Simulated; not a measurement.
# YAlGe: straining the crystal, biaxial strain in the a-b plane

Aim: apply biaxial strain in the a-b plane to YAlGe from -1.5 to +1.5 %, where the length and tilt of c and the atoms relax, and follow energy, stress and any gap.

Computed with an electronic-structure code (DFT PBEsol, scalar-relativistic, plane waves, PAW, unless a step's input says otherwise).

2 further runs of the same task are left out: 2 set aside as unsound or not needed.

### Step 1. The structure to begin with

It takes space group Cmcm (No. 63, orthorhombic). The conventional cell has a = 4.024 Å, b = 10.321 Å, c = 5.726 Å, α = 90.00°, β = 90.00°, γ = 90.00°. Around Y (site symmetry m2m) lie 5 Ge at 2.91 to 3.05 Å and 4 Al at 3.16 Å. Al (site symmetry 2/m) is surrounded by 4 Ge at 2.70 Å and 2 Al at 2.86 Å. Around Ge (site symmetry m2m) lie 4 Al at 2.70 Å and 5 Y at 2.91 to 3.05 Å.

Structure file:

```
CELL_PARAMETERS angstrom
4.02352 0.00000 0.00000
0.00000 10.32077 0.00000
0.00000 0.00000 5.72580
ATOMIC_POSITIONS crystal
Y 0.00000 0.30914 0.25000
Y 0.50000 0.19086 0.75000
Y 0.50000 0.80914 0.25000
Y 0.00000 0.69086 0.75000
Al 0.00000 0.00000 0.00000
Al 0.00000 0.00000 0.50000
Al 0.50000 0.50000 0.00000
Al 0.50000 0.50000 0.50000
Ge 0.50000 0.10503 0.25000
Ge 0.00000 0.39497 0.75000
Ge 0.00000 0.60503 0.25000
Ge 0.50000 0.89497 0.75000
```

### Step 2. Zero strain

input.yaml

```yaml
crystal:
  lattice:
    - [4.0235174098, 0.0, 0.0]
    - [0.0, 10.3207737051, 0.0]
    - [0.0, 0.0, 5.725795038]
  atoms:
    - { symbol: "Y", position: [0.0, 0.3091390861, 0.25] }
    - { symbol: "Y", position: [0.5, 0.1908609139, 0.75] }
    - { symbol: "Y", position: [0.5, 0.8091390861, 0.25] }
    - { symbol: "Y", position: [0.0, 0.6908609139, 0.75] }
    - { symbol: Al, position: [0.0, 0.0, 0.0] }
    - { symbol: Al, position: [0.0, 0.0, 0.5] }
    - { symbol: Al, position: [0.5, 0.5, 0.0] }
    - { symbol: Al, position: [0.5, 0.5, 0.5] }
    - { symbol: Ge, position: [0.5, 0.1050338569, 0.25] }
    - { symbol: Ge, position: [0.0, 0.3949661431, 0.75] }
    - { symbol: Ge, position: [0.0, 0.6050338569, 0.25] }
    - { symbol: Ge, position: [0.5, 0.8949661431, 0.75] }
basis:
  ecutwfc: 420
kpoints:
  mp_grid: { grid: [10, 4, 6] }
hamiltonian:
  xc: pbesol
scf:
  occupations: { method: gaussian, width: 0.1 }
output:
  forces: true
  stress: true
  eigenvalues: true
  write_density: true
  write_potential: true
  elf: true
  volumetric_format: npy
```

The run is started by

```console
> dft run input.yaml --threads 1 --pin off --max-ram 2560MiB --backend cpu --events-out ev --progress --plain --runs-dir out
```

Standard output, shortened:

```text
Warning: RAYON_NUM_THREADS=1 ignored (pool sized by the plan → 1); use --threads N
[...]
Pseudopotentials: kind: paw
Pseudopotential: Y, paw, valence charge 11, recommended cutoff 420 eV (normal), Y.paw
Pseudopotential: Al, paw, valence charge 3, recommended cutoff 420 eV (normal), Al.paw
Pseudopotential: Ge, paw, valence charge 14, recommended cutoff 420 eV (normal), Ge.paw
Functional definition: PBEsol
[...]
Crystal: 12 atoms, lattice volume = 237.768 Å³
Basis set: ecut = 420 eV, 4649 PW (Γ), exchange–correlation on 54×144×80 points (8 copies of the dense FFT grid, shifted against one another)
Bands: 68, of which v1, the nominal top of the filled ones, is band 56 counted from 1 (55 counted from 0)
[...]
Entropy (-TS):   -0.017049 eV (-1.421 meV/atom)
Fermi energy:    10.906175 eV
[...]
--- Forces (eV/Å), atoms counted from 1 ---
  atom   1  Y      0.00000000     0.01026413     0.00000000
  atom   2  Y      0.00000000    -0.01026413     0.00000000
  atom   3  Y      0.00000000     0.01026413     0.00000000
  atom   4  Y      0.00000000    -0.01026413     0.00000000
  atom   5  Al     0.00000000     0.00000000     0.00000000
  atom   6  Al     0.00000000     0.00000000     0.00000000
  atom   7  Al     0.00000000    -0.00000000     0.00000000
  atom   8  Al     0.00000000     0.00000000     0.00000000
[...]
--- Stress (GPa, compression-positive) ---
       -0.030792       0.000000       0.000000
        0.000000       0.018471       0.000000
        0.000000       0.000000      -0.022278
  P = ⅓ Tr σ = -0.0115 GPa (-0.115 kbar)
--- Band table (eV; the first three rows and the last of 72) ---
[...]
```

Wall time 77 s (1 thread of Arm Neoverse V2, shared host); peak memory 0.98 GiB.

Density in a lattice plane of the grid's cell (edges 10.32 and 5.73 Å, at 0.000 of the third edge), which holds Y and Al and Ge.

Ten even steps from '0' (0.06 e/Å³) to '9' (31.94 e/Å³):
```
000000000000000000000000
000000000110000000000000
000000000990000011000000
000000000110000000000000
000000000000000000000000
000000000000000000000000
000000000000000000000000
000000000000001100000000
000000011000009900000000
000000000000001100000000
000000000000000000000000
000000000000000000000000
```
Columns run along the first of these edges and rows up along the second, over one cell in 24 and 12 even steps from the bottom left corner. Atoms in the plane (fractional): Y at (0.31, 0.25), Y at (0.69, 0.75), Al at (0.00, 0.00), Al at (0.00, 0.50), Ge at (0.39, 0.75), Ge at (0.61, 0.25).

ELF in the same plane.

Ten even steps from ' ' (0.02) to '@' (0.85):
```
  ::%%%%++--==##**++++++==::  ::++**::  --**++..
**%%%%##==--**##==....==**--..%%@@@@@@::..::--==
**%%%%**----****--    --++----@@##**@@==  ..::==
++%%%%##==--**##==....==**--..%%@@@@@@::..::--==
  ::%%%%++--==##**++==++==::  ..++**::  --**++..
::  **%%++::....::--==--::--==--::....::++%%**  
  ..++**--  ::**++..  ::==++==++**##==--++%%%%::
++==--::..::@@@@@@%%..--**==....==##**--==##%%%%
**==::..  ==@@**##@@----++--    --****----**%%%%
**==--::..::@@@@@@%%..--**==....==##**--==##%%%%
  ..++**--  ::**++::  ::==++++++**##==--++%%%%::
--  **%%++::....::--==--::--==--::....::++%%**  
```
Columns run along the first of these edges and rows up along the second, over one cell in 24 and 12 even steps from the bottom left corner. Atoms in the plane (fractional): Y at (0.31, 0.25), Y at (0.69, 0.75), Al at (0.00, 0.00), Al at (0.00, 0.50), Ge at (0.39, 0.75), Ge at (0.61, 0.25).

Both are smooth fields of the valence electrons: close to the nuclei they are not physical.

Maxima of ELF outside the ion cores: 0.77 beside Al, off the lines to its neighbours, 1.2 Å from Al; 0.68 beside Ge, off the lines to its neighbours, 1.3 Å from Ge; 0.57 on the Ge–Y line, 1.3 Å from Ge.

The crystal is set up in a cell of 12 atoms whose axes suit the strains; its energy is the zero of the series.

(Continued in part 2 of 3.)
